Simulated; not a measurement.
Crystal: Cu3O2.

```xyz
5
Lattice="-2.0230 2.0230 3.6736 2.0230 -2.0230 3.6736 2.0230 2.0230 -3.6736" Properties=species:S:1:pos:R:3 pbc="T T T"
Cu    0.0000    0.0000    0.0000
Cu    0.0000    2.0230    1.8368
Cu    2.0230    0.0000    1.8368
O     0.0000    2.0230    0.0000
O     2.0230    0.0000    0.0000
```

The cell comes from a database or a generator and needn't be the stable form of this composition.

Base run:

| Quantity | Value |
| --- | --- |
| Program | unnamed code |
| Functional | PBE |
| Potentials or basis | built-in PAW |
| Cutoff | 420 eV |
| Density cutoff | 1680 eV |
| k mesh | 9 × 9 × 9 |
| Occupations | fermi-dirac, width 0.05 eV |
| Spin | no spin polarisation |
| Hubbard terms | Cu d U = 3 eV |

Its results: band gap on the k mesh none (metal or under the smearing width); pressure 2.4 GPa.

Problem. The run is repeated on the same cell with these changes: hubbard terms from Cu d U = 3 eV to Cu d U = 2 eV. What comes out?

Solution. Band gap on the k mesh none (metal or under the smearing width); pressure 1.8 GPa.

Caveats: an odd number of electrons without spin polarisation forces a metal; a magnetic or distorted state may lie lower; the run has no spin polarisation; U without spin polarisation on a metal has little footing; the density of states is complete only up to the lowest level of the last band computed.

Not every run made on this cell is shown here.

Of two timed runs behind this (inputs of 5 atoms), the shorter took 23 s of wall time and the longer 24 s, on 2 threads of Arm Neoverse V2. Launch command: `dft run input.yaml --threads 2 --pin off --max-ram 5632MiB --backend cpu --events-out ev --progress --plain --runs-dir out`. The hosts were shared, so the times are rough. The program was a development build.
